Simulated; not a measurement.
# C2H2AlF5O: one molecule under many settings

Aim: run C2H2AlF5O under a spread of inputs, and see what each costs and gives.

The runs use an electronic-structure code, Gaussian basis; the settings change from run to run.

## (1) The geometry

An earlier PBE0-D4 in a triple-zeta def2 set relaxation fixed the geometry.

SMILES `[F][Al]([F])[O]CC(F)(F)F`, 11 atoms, charge 0, spin multiplicity 1.

Atoms are counted from 1 here; the program's logs count them from 0.

Bond lengths: F1–Al2 1.637 Å, Al2–F3 1.641 Å, Al2–O4 1.720 Å, O4–C5 1.380 Å, C5–C6 1.519 Å, C5–H10 1.096 Å, C5–H11 1.099 Å, C6–F7 1.313 Å, C6–F8 1.431 Å, C6–F9 1.315 Å. Angles: F1–Al2–F3 118.5°, F1–Al2–O4 118.7°, F3–Al2–O4 119.0°, Al2–O4–C5 117.2°, O4–C5–C6 109.2°, O4–C5–H10 111.6°, O4–C5–H11 113.2°, C6–C5–H10 107.2°, C6–C5–H11 107.0°, H10–C5–H11 108.3°, C5–C6–F7 115.2°, C5–C6–F8 106.3°, C5–C6–F9 114.8°, F7–C6–F8 105.6°, F7–C6–F9 109.4°, F8–C6–F9 104.6°.

## (2) BLYP/STO-3G

Set apart from the defaults: charge +1, multiplicity 2, finite nuclei, a point charge of 2.00 e beside it, D4 dispersion, the search for lower states set to light.

in.yaml reads:

```yaml
crystal:
  periodic: [false, false, false]
  atoms:
    - {symbol: F, position_ang: [0.684387, -2.525448, 1.401180]}
    - {symbol: Al, position_ang: [1.068104, -1.345866, 0.333038]}
    - {symbol: F, position_ang: [2.007124, -1.731466, -0.956057]}
    - {symbol: O, position_ang: [0.988132, 0.293725, 0.847495]}
    - {symbol: C, position_ang: [0.180481, 1.143728, 0.119662]}
    - {symbol: C, position_ang: [-1.078095, 0.402456, -0.297077]}
    - {symbol: F, position_ang: [-1.668568, 0.865591, -1.374336]}
    - {symbol: F, position_ang: [-0.668881, -0.928987, -0.625133]}
    - {symbol: F, position_ang: [-1.969500, 0.249069, 0.657704]}
    - {symbol: H, position_ang: [-0.134233, 2.008869, 0.713808]}
    - {symbol: H, position_ang: [0.656350, 1.511429, -0.799683]}
basis:
  gaussian: {orbitals: STO-3G, nuclear_model: gaussian, point_charges: [{charge: 2.00, position_ang: [4.961, -0.407, -0.644]}]}
total_charge: 1
magnetization: {spin_polarized: true, initial_magnetization: 1}
hamiltonian: {xc: {name: BLYP}, dispersion: d4}
scf: {lower_state_search: light}
output: {forces: true}
```

On the command line:

```sh
> dft run in.yaml --threads 2 --pin off --events-out ev --progress --plain --max-ram 32768MiB --backend cpu
```

Log, shortened:

```text
Functional definition: BLYP
  name "BLYP"
  cite "Becke, Phys. Rev. A 38, 3098 (1988) doi:10.1103/PhysRevA.38.3098"
  cite "Lee, Yang & Parr, Phys. Rev. B 37, 785 (1988) doi:10.1103/PhysRevB.37.785"
[...]
721 factors; integrals over basis functions are off by at most 4.6e-5 eV
[...]
mean field -23989.35325981 eV, -881.5924717305 hartree, gradient 3.3e-6 eV, S^2 0.751200; 8 other end points of the search recorded, 0 dependent functions left out
[...]
reference -23989.35348477 eV, -881.5924799973 hartree; 40, 39 occupied and 11, 12 virtual orbitals, 721 factors
Total energy: -23989.88027880 eV, -881.6118393209 hartree
Atom 0 at     0.684387    -2.525448     1.401180 Å, force    -0.212199    -0.734005     0.996547 eV/Å
Atom 1 at     1.068104    -1.345866     0.333038 Å, force    -2.443891    -1.212736    -2.163722 eV/Å
Atom 2 at     2.007124    -1.731466    -0.956057 Å, force     0.851761     0.414220     0.097300 eV/Å
Atom 3 at     0.988132     0.293725     0.847495 Å, force     2.421866    -0.163642     2.495972 eV/Å
Atom 4 at     0.180481     1.143728     0.119662 Å, force     1.105960     2.818288     0.217258 eV/Å
Atom 5 at    -1.078095     0.402456    -0.297077 Å, force    -0.889362    -0.489972    -0.787730 eV/Å
Atom 6 at    -1.668568     0.865591    -1.374336 Å, force    -1.689319     2.136656    -4.257780 eV/Å
Atom 7 at    -0.668881    -0.928987    -0.625133 Å, force     2.691140    -3.941182    -0.220543 eV/Å
Atom 8 at    -1.969500     0.249069     0.657704 Å, force    -3.079608    -0.233818     4.365987 eV/Å
Atom 9 at    -0.134233     2.008869     0.713808 Å, force    -0.106849     1.046559     0.626981 eV/Å
Atom 10 at     0.656350     1.511429    -0.799683 Å, force     0.414291     0.421476    -1.030243 eV/Å
Dipole moment:    -0.357026     0.412617     0.127373 e Å
```

Run time: 8 s. Hardware: 2 threads of AMD EPYC 7R13, shared host.

Largest force 5.348 eV/Å, ⟨S²⟩ 0.751.

## (3) wB97M-V/ANO-RCC-VTZP

This run has charge -1, multiplicity 2, atoms shaken by 0.08 Å, a grid of angular degree 23, the search for lower states set to off.

in.yaml reads:

```yaml
crystal:
  periodic: [false, false, false]
  atoms:
    - {symbol: F, position_ang: [0.641763, -2.463105, 1.464146]}
    - {symbol: Al, position_ang: [1.193663, -1.298839, 0.380355]}
    - {symbol: F, position_ang: [2.133970, -1.842884, -0.845203]}
    - {symbol: O, position_ang: [1.027813, 0.276150, 0.711291]}
    - {symbol: C, position_ang: [0.300114, 1.154777, 0.194756]}
    - {symbol: C, position_ang: [-1.040754, 0.198699, -0.356044]}
    - {symbol: F, position_ang: [-1.766317, 0.948035, -1.442006]}
    - {symbol: F, position_ang: [-0.530005, -0.893994, -0.576873]}
    - {symbol: F, position_ang: [-1.978923, 0.285445, 0.584176]}
    - {symbol: H, position_ang: [-0.122273, 1.933183, 0.777139]}
    - {symbol: H, position_ang: [0.638821, 1.504244, -0.649007]}
basis:
  gaussian: {orbitals: ANO-RCC-VTZP, final_grid: {core_spheres: 8, valence_spheres: 7, degree: 23}}
total_charge: -1
magnetization: {spin_polarized: true, initial_magnetization: 1}
hamiltonian: {xc: {name: wB97M-V}}
scf: {lower_state_search: off}
output: {forces: true}
```

On the command line:

```sh
> dft run in.yaml --threads 2 --pin off --events-out ev --progress --plain --max-ram 32768MiB --backend cuda --devices 0, --max-vram 18GiB
```

Log:

```text
Functional definition: wB97M-V
  name "wB97M-V"
  cite "Mardirossian & Head-Gordon, J. Chem. Phys. 144, 214110 (2016) doi:10.1063/1.4952647"
  cite "Becke, J. Chem. Phys. 107, 8554 (1997) doi:10.1063/1.475007"
  cite "Vydrov & Van Voorhis, J. Chem. Phys. 133, 244103 (2010) doi:10.1063/1.3521275"
  # Of w^i u^j: cxij and so on, Table III.
  parameter omega = 0.3/bohr
  parameter cx = 0.15
  parameter cx01 = 1.007
  parameter cx10 = 0.259
  parameter css00 = 0.443
  parameter css04 = -1.437
  parameter css10 = -4.535
  parameter css20 = -3.390
  parameter css43 = 4.278
  parameter cos00 = 1.000
  parameter cos10 = 1.358
  parameter cos20 = 2.924
  parameter cos21 = -8.812
  parameter cos60 = -1.390
  parameter cos61 = 9.142
  parameter b = 6.0
  parameter c = 0.01
  gx(w, u) = 1 - cx + cx01*u + cx10*w
  gss(w, u) = css00 + css04*u^4 + css10*w + css20*w^2 + css43*w^4*u^3
  gos(w, u) = cos00 + cos10*w + (cos20 + cos21*u)*w^2 + (cos60 + cos61*u)*w^6
  exchange = spin_sum(e_x_unif_sr(omega)*gx(b97_w, b97_u_x)) + cx*exact_x_sr(omega) + exact_x_lr(omega)
  correlation = spin_sum(e_c_pw_mod_same_spin*gss(b97_w, b97_u_same))
      + integral(e_c_pw_mod_opposite_spin*gos(b97_w_opposite, b97_u_opposite)) + vv10(b, c)
these checks for a lower state are left out or cut short: stability, starts, cluster_reference, orbital_swaps, neighbouring_geometries, increment
2200 factors; their error is unknown
465 factors; integrals over basis functions are off by at most 6.9e-6 eV
mean field evaluation 1: about -24357.5459 eV, gradient 4.9e1 eV
mean field evaluation 2: about -24354.6297 eV, gradient 6.3e1 eV
mean field evaluation 4: about -24366.9761 eV, gradient 2.3e0 eV
mean field evaluation 8: about -24367.0525 eV, gradient 2.0e-1 eV
mean field evaluation 16: about -24367.0736 eV, gradient 1.8e-2 eV
mean field evaluation 32: about -24367.0736 eV, gradient 9.0e-6 eV
mean field -24367.07361480 eV, -895.4734387483 hartree, gradient 9.0e-6 eV, S^2 0.750272; 0 other end points of the search recorded, 0 dependent functions left out
the calculation of the forces begins
reference -24367.07367387 eV, -895.4734409188 hartree; 41, 40 occupied and 261, 262 virtual orbitals, 2200 factors
Total energy: -24367.07367387 eV, -895.4734409188 hartree
Relativity: scalar
Atom 0 at     0.641763    -2.463105     1.464146 Å, force    -0.263746     0.084090    -0.176596 eV/Å
Atom 1 at     1.193663    -1.298839     0.380355 Å, force     1.791667    -2.929666     1.212335 eV/Å
Atom 2 at     2.133970    -1.842884    -0.845203 Å, force     0.332496    -0.464219    -1.015702 eV/Å
Atom 3 at     1.027813     0.276150     0.711291 Å, force     3.738467    -0.964183     4.163140 eV/Å
Atom 4 at     0.300114     1.154777     0.194756 Å, force    -7.096755    -0.364847    -0.792208 eV/Å
Atom 5 at    -1.040754     0.198699    -0.356044 Å, force    -1.116327    12.615966     1.283491 eV/Å
Atom 6 at    -1.766317     0.948035    -1.442006 Å, force     1.818813    -2.660623     0.991102 eV/Å
Atom 7 at    -0.530005    -0.893994    -0.576873 Å, force    -0.456179    -6.400343    -2.467562 eV/Å
Atom 8 at    -1.978923     0.285445     0.584176 Å, force    -0.493807    -1.961994     0.461510 eV/Å
Atom 9 at    -0.122273     1.933183     0.777139 Å, force    -0.342945     0.605783     0.997243 eV/Å
Atom 10 at     0.638821     1.504244    -0.649007 Å, force     2.088315     2.440038    -4.656754 eV/Å
Dipole moment:    -0.910339    -0.495795     0.002042 e Å
Checks for a lower state left out: stability, starts, cluster_reference, orbital_swaps, neighbouring_geometries, increment
```

It took 19 s on 1 × H100 (card shared with other runs) with 2 threads of AMD EPYC 7R13, shared host; peak host memory 1.4 GiB.

Largest force 12.730 eV/Å, ⟨S²⟩ 0.750.

## (4) r2SCAN/def2-TZVP

This run has multiplicity 3, the search for lower states set to off.

in.yaml reads:

```yaml
crystal:
  periodic: [false, false, false]
  atoms:
    - {symbol: F, position_ang: [0.684387, -2.525448, 1.401180]}
    - {symbol: Al, position_ang: [1.068104, -1.345866, 0.333038]}
    - {symbol: F, position_ang: [2.007124, -1.731466, -0.956057]}
    - {symbol: O, position_ang: [0.988132, 0.293725, 0.847495]}
    - {symbol: C, position_ang: [0.180481, 1.143728, 0.119662]}
    - {symbol: C, position_ang: [-1.078095, 0.402456, -0.297077]}
    - {symbol: F, position_ang: [-1.668568, 0.865591, -1.374336]}
    - {symbol: F, position_ang: [-0.668881, -0.928987, -0.625133]}
    - {symbol: F, position_ang: [-1.969500, 0.249069, 0.657704]}
    - {symbol: H, position_ang: [-0.134233, 2.008869, 0.713808]}
    - {symbol: H, position_ang: [0.656350, 1.511429, -0.799683]}
basis:
  gaussian: {orbitals: def2-TZVP}
magnetization: {spin_polarized: true, initial_magnetization: 2}
hamiltonian: {xc: {name: r2SCAN}}
scf: {lower_state_search: off}
output: {forces: true}
```

Same command.

Log, shortened:

```text
Functional definition: r2SCAN
  name "r2SCAN"
  cite "Furness, Kaplan, Ning, Perdew & Sun, J. Phys. Chem. Lett. 11, 8208 (2020) doi:10.1021/acs.jpclett.0c02405"
  cite "Furness, Kaplan, Ning, Perdew & Sun, J. Phys. Chem. Lett. 11, 9248 (2020) doi:10.1021/acs.jpclett.0c03077"
  parent r2scan
[...]
1638 factors; their error is unknown
[...]
mean field -24333.84288707 eV, -894.2522320289 hartree, gradient 6.5e-6 eV, S^2 2.005570; 0 other end points of the search recorded, 0 dependent functions left out
[...]
reference -24333.84290353 eV, -894.2522326334 hartree; 41, 39 occupied and 256, 258 virtual orbitals, 1638 factors
Total energy: -24333.84290353 eV, -894.2522326334 hartree
Atom 0 at     0.684387    -2.525448     1.401180 Å, force    -0.781573    -0.434984     0.341354 eV/Å
Atom 1 at     1.068104    -1.345866     0.333038 Å, force     1.448233    -3.248909    -0.107064 eV/Å
Atom 2 at     2.007124    -1.731466    -0.956057 Å, force     0.038530     0.072150    -0.866075 eV/Å
Atom 3 at     0.988132     0.293725     0.847495 Å, force     1.611016     1.774741     1.472621 eV/Å
Atom 4 at     0.180481     1.143728     0.119662 Å, force    -3.765600     1.850762    -0.441769 eV/Å
Atom 5 at    -1.078095     0.402456    -0.297077 Å, force     0.570344     1.851965     0.445506 eV/Å
Atom 6 at    -1.668568     0.865591    -1.374336 Å, force    -0.311740    -0.010790    -0.835403 eV/Å
Atom 7 at    -0.668881    -0.928987    -0.625133 Å, force     0.562580    -2.160827    -0.651382 eV/Å
Atom 8 at    -1.969500     0.249069     0.657704 Å, force    -0.375858     0.299182     0.545772 eV/Å
Atom 9 at    -0.134233     2.008869     0.713808 Å, force     0.527336     0.125044     0.219722 eV/Å
Atom 10 at     0.656350     1.511429    -0.799683 Å, force     0.476733    -0.118333    -0.123281 eV/Å
Dipole moment:    -0.566756     1.112918    -0.221945 e Å
Checks for a lower state left out: stability, starts, cluster_reference, orbital_swaps, neighbouring_geometries, increment
```

Wall time 20 s (1 × H100 (card shared with other runs) with 2 threads of AMD EPYC 7R13, shared host); peak host memory 0.88 GiB.

Largest force 4.219 eV/Å, dipole 6.09 D, ⟨S²⟩ 2.006.

## (5) BHLYP/def2-TZVPD

This run has atoms shaken by 0.08 Å, D4 dispersion, the search for lower states set to full.

in.yaml reads:

```yaml
crystal:
  periodic: [false, false, false]
  atoms:
    - {symbol: F, position_ang: [0.722209, -2.611737, 1.448470]}
    - {symbol: Al, position_ang: [1.169321, -1.299847, 0.184640]}
    - {symbol: F, position_ang: [2.044331, -1.647744, -0.924913]}
    - {symbol: O, position_ang: [1.040023, 0.208261, 0.843363]}
    - {symbol: C, position_ang: [0.097718, 1.103339, 0.088916]}
    - {symbol: C, position_ang: [-1.084323, 0.471282, -0.424078]}
    - {symbol: F, position_ang: [-1.891701, 0.958237, -1.460138]}
    - {symbol: F, position_ang: [-0.585985, -0.952956, -0.534251]}
    - {symbol: F, position_ang: [-1.917838, 0.245561, 0.593662]}
    - {symbol: H, position_ang: [-0.124803, 2.007191, 0.738239]}
    - {symbol: H, position_ang: [0.735486, 1.626035, -0.670791]}
basis:
  gaussian: {orbitals: def2-TZVPD}
hamiltonian: {xc: {name: BHLYP}, dispersion: d4}
scf: {lower_state_search: full}
output: {forces: true}
```

The command is unchanged.

Log, shortened:

```text
Functional definition: BHLYP
  name "BHLYP"
  cite "Becke, J. Chem. Phys. 98, 1372 (1993) doi:10.1063/1.464304"
  cite "Becke, Phys. Rev. A 38, 3098 (1988) doi:10.1103/PhysRevA.38.3098"
  cite "Lee, Yang & Parr, Phys. Rev. B 37, 785 (1988) doi:10.1103/PhysRevB.37.785"
[...]
2172 factors; their error is unknown
[...]
mean field -24339.11535184 eV, -894.4459915352 hartree, gradient 2.6e-5 eV, S^2 0.000000; 0 other end points of the search recorded, 0 dependent functions left out
[...]
reference -24339.11557772 eV, -894.4459998361 hartree; 40, 40 occupied and 335, 335 virtual orbitals, 2172 factors
Total energy: -24339.41838038 eV, -894.4571276287 hartree
Atom 0 at     0.722209    -2.611737     1.448470 Å, force     1.011768     2.564276    -2.776741 eV/Å
Atom 1 at     1.169321    -1.299847     0.184640 Å, force    -6.396627    -2.199177     9.427329 eV/Å
Atom 2 at     2.044331    -1.647744    -0.924913 Å, force     5.368616    -2.176059    -6.953071 eV/Å
Atom 3 at     1.040023     0.208261     0.843363 Å, force    -2.685803     3.564569    -1.152026 eV/Å
Atom 4 at     0.097718     1.103339     0.088916 Å, force     5.715728     3.556213     1.355055 eV/Å
Atom 5 at    -1.084323     0.471282    -0.424078 Å, force    -4.044224    -2.367689     1.480214 eV/Å
Atom 6 at    -1.891701     0.958237    -1.460138 Å, force     3.559590    -1.933199     2.532303 eV/Å
Atom 7 at    -0.585985    -0.952956    -0.534251 Å, force    -1.153617     1.006522    -2.277331 eV/Å
Atom 8 at    -1.917838     0.245561     0.593662 Å, force    -0.028548     0.620947    -1.151133 eV/Å
Atom 9 at    -0.124803     2.007191     0.738239 Å, force    -0.403358    -1.668472    -0.564557 eV/Å
Atom 10 at     0.735486     1.626035    -0.670791 Å, force    -0.943525    -0.967933     0.079959 eV/Å
Dipole moment:    -0.233896     1.029400    -0.588292 e Å
```

Run time: 23 s. Hardware: 1 × H100 (card shared with other runs) with 2 threads of AMD EPYC 7R13, shared host; peak host memory 0.96 GiB.

Largest force 11.603 eV/Å, dipole 5.80 D.

## (6) PBE0-DH/cc-pVDZ

Set apart from the defaults: coordinates scaled by 0.96, a grid of angular degree 23, the search for lower states set to full.

in.yaml reads:

```yaml
crystal:
  periodic: [false, false, false]
  atoms:
    - {symbol: F, position_ang: [0.657012, -2.424430, 1.345133]}
    - {symbol: Al, position_ang: [1.025379, -1.292031, 0.319717]}
    - {symbol: F, position_ang: [1.926839, -1.662207, -0.917815]}
    - {symbol: O, position_ang: [0.948606, 0.281976, 0.813595]}
    - {symbol: C, position_ang: [0.173262, 1.097979, 0.114875]}
    - {symbol: C, position_ang: [-1.034971, 0.386358, -0.285194]}
    - {symbol: F, position_ang: [-1.601825, 0.830967, -1.319363]}
    - {symbol: F, position_ang: [-0.642126, -0.891828, -0.600127]}
    - {symbol: F, position_ang: [-1.890720, 0.239106, 0.631396]}
    - {symbol: H, position_ang: [-0.128864, 1.928514, 0.685255]}
    - {symbol: H, position_ang: [0.630096, 1.450972, -0.767696]}
basis:
  gaussian: {orbitals: cc-pVDZ, final_grid: {core_spheres: 8, valence_spheres: 7, degree: 23}}
hamiltonian: {xc: {name: PBE0-DH}}
scf: {lower_state_search: full}
output: {forces: true}
```

On the command line:

```sh
> dft run in.yaml --threads 2 --pin off --events-out ev --progress --plain --max-ram 32768MiB --backend cpu
```

Log, shortened:

```text
Functional definition: PBE0-DH
  name "PBE0-DH"
  cite "Brémond & Adamo, J. Chem. Phys. 135, 024106 (2011) doi:10.1063/1.3604569"
  cite "Perdew, Burke & Ernzerhof, Phys. Rev. Lett. 77, 3865 (1996) doi:10.1103/PhysRevLett.77.3865"
[...]
1294 factors; integrals over basis functions are off by at most 7.6e-4 eV
[...]
mean field -24311.33664866 eV, -893.4251430223 hartree, gradient 1.7e-6 eV, S^2 0.000000; 0 other end points of the search recorded, 0 dependent functions left out
13 core orbitals not correlated: weight in the atoms' cores, before any rotation towards them, 1.000 or more for the frozen orbitals, at most 0.000 for the correlated occupied ones
reference -24311.33667146 eV, -893.4251438603 hartree; 27, 27 occupied and 100, 100 virtual orbitals, 1294 factors
second order -46.55253440 eV of doubles, -0.00000000 eV of singles
[...]
Atom 1 at     1.025379    -1.292031     0.319717 Å, force    -0.364989     0.614915     0.062627 eV/Å
Atom 2 at     1.926839    -1.662207    -0.917815 Å, force     2.354374    -0.951300    -3.212518 eV/Å
Atom 3 at     0.948606     0.281976     0.813595 Å, force     1.581379     0.982557     2.345225 eV/Å
Atom 4 at     0.173262     1.097979     0.114875 Å, force    -0.197554     0.756973    -0.252786 eV/Å
Atom 5 at    -1.034971     0.386358    -0.285194 Å, force     0.883463     0.323374     0.050524 eV/Å
Atom 6 at    -1.601825     0.830967    -1.319363 Å, force    -1.451357     1.354220    -2.880218 eV/Å
Atom 7 at    -0.642126    -0.891828    -0.600127 Å, force     0.202286    -2.056009    -0.851303 eV/Å
Atom 8 at    -1.890720     0.239106     0.631396 Å, force    -2.257364    -0.359687     2.667799 eV/Å
Atom 9 at    -0.128864     1.928514     0.685255 Å, force    -0.565298     1.601049     0.936281 eV/Å
Atom 10 at     0.630096     1.450972    -0.767696 Å, force     0.795189     0.736211    -1.585393 eV/Å
Dipole moment:    -0.364533     0.665526    -0.172553 e Å
```

It took 8.5 s on 2 threads of AMD EPYC 7R13, shared host.

Largest force 4.168 eV/Å, dipole 3.74 D.

## (7) PBE-QIDH/def2-TZVPD

Options: atoms shaken by 0.08 Å, finite nuclei.

in.yaml reads:

```yaml
crystal:
  periodic: [false, false, false]
  atoms:
    - {symbol: F, position_ang: [0.645355, -2.701555, 1.387180]}
    - {symbol: Al, position_ang: [1.191233, -1.333278, 0.227646]}
    - {symbol: F, position_ang: [2.019709, -1.704684, -0.979498]}
    - {symbol: O, position_ang: [0.928914, 0.351602, 0.871272]}
    - {symbol: C, position_ang: [0.202595, 1.297439, 0.164758]}
    - {symbol: C, position_ang: [-1.144589, 0.282341, -0.146264]}
    - {symbol: F, position_ang: [-1.649319, 0.996779, -1.221097]}
    - {symbol: F, position_ang: [-0.800806, -0.908484, -0.646976]}
    - {symbol: F, position_ang: [-2.011009, 0.246541, 0.644211]}
    - {symbol: H, position_ang: [0.005099, 2.082523, 0.749437]}
    - {symbol: H, position_ang: [0.787485, 1.478179, -0.804352]}
basis:
  gaussian: {orbitals: def2-TZVPD, nuclear_model: gaussian}
hamiltonian: {xc: {name: PBE-QIDH}}
output: {forces: true}
```

On the command line:

```sh
> dft run in.yaml --threads 2 --pin off --events-out ev --progress --plain --max-ram 32768MiB --backend cuda --devices 0, --max-vram 18GiB
```

Log, shortened:

```text
Functional definition: PBE-QIDH
  name "PBE-QIDH"
  cite "Brémond, Sancho-García, Pérez-Jiménez & Adamo, J. Chem. Phys. 141, 031101 (2014) doi:10.1063/1.4890314"
  cite "Perdew, Burke & Ernzerhof, Phys. Rev. Lett. 77, 3865 (1996) doi:10.1103/PhysRevLett.77.3865"
[...]
2445 factors; integrals over basis functions are off by at most 7.6e-4 eV
[...]
mean field -24301.98078252 eV, -893.0813212834 hartree, gradient 5.9e-6 eV, S^2 0.000000; 0 other end points of the search recorded, 0 dependent functions left out
13 core orbitals not correlated: weight in the atoms' cores, before any rotation towards them, 0.999 or more for the frozen orbitals, at most 0.000 for the correlated occupied ones
reference -24301.98080462 eV, -893.0813220955 hartree; 27, 27 occupied and 335, 335 virtual orbitals, 2445 factors
second order -56.82363485 eV of doubles, -0.00000000 eV of singles
[...]
Atom 1 at     1.191233    -1.333278     0.227646 Å, force    -4.632698     0.587271     7.514921 eV/Å
Atom 2 at     2.019709    -1.704684    -0.979498 Å, force     2.810716    -1.153172    -4.079733 eV/Å
Atom 3 at     0.928914     0.351602     0.871272 Å, force     2.055867    -2.493553     0.388402 eV/Å
Atom 4 at     0.202595     1.297439     0.164758 Å, force     0.314437    -7.827601    -3.319123 eV/Å
Atom 5 at    -1.144589     0.282341    -0.146264 Å, force     6.476080     7.874866    -7.509879 eV/Å
Atom 6 at    -1.649319     0.996779    -1.221097 Å, force    -0.494713    -0.942144    -0.600677 eV/Å
Atom 7 at    -0.800806    -0.908484    -0.646976 Å, force     0.818548    -1.027547     0.533198 eV/Å
Atom 8 at    -2.011009     0.246541     0.644211 Å, force    -5.706298    -1.625724     6.574976 eV/Å
Atom 9 at     0.005099     2.082523     0.749437 Å, force    -1.222936     3.189865     1.892300 eV/Å
Atom 10 at     0.787485     1.478179    -0.804352 Å, force    -1.651096     0.436758     1.124694 eV/Å
Dipole moment:    -0.012177     0.564298    -0.178692 e Å
```

Wall time 28 s (1 × H100 (card shared with other runs) with 2 threads of AMD EPYC 7R13, shared host); peak host memory 2.5 GiB.

Largest force 12.663 eV/Å, dipole 2.84 D.

(Continued in part 2 of 2.)
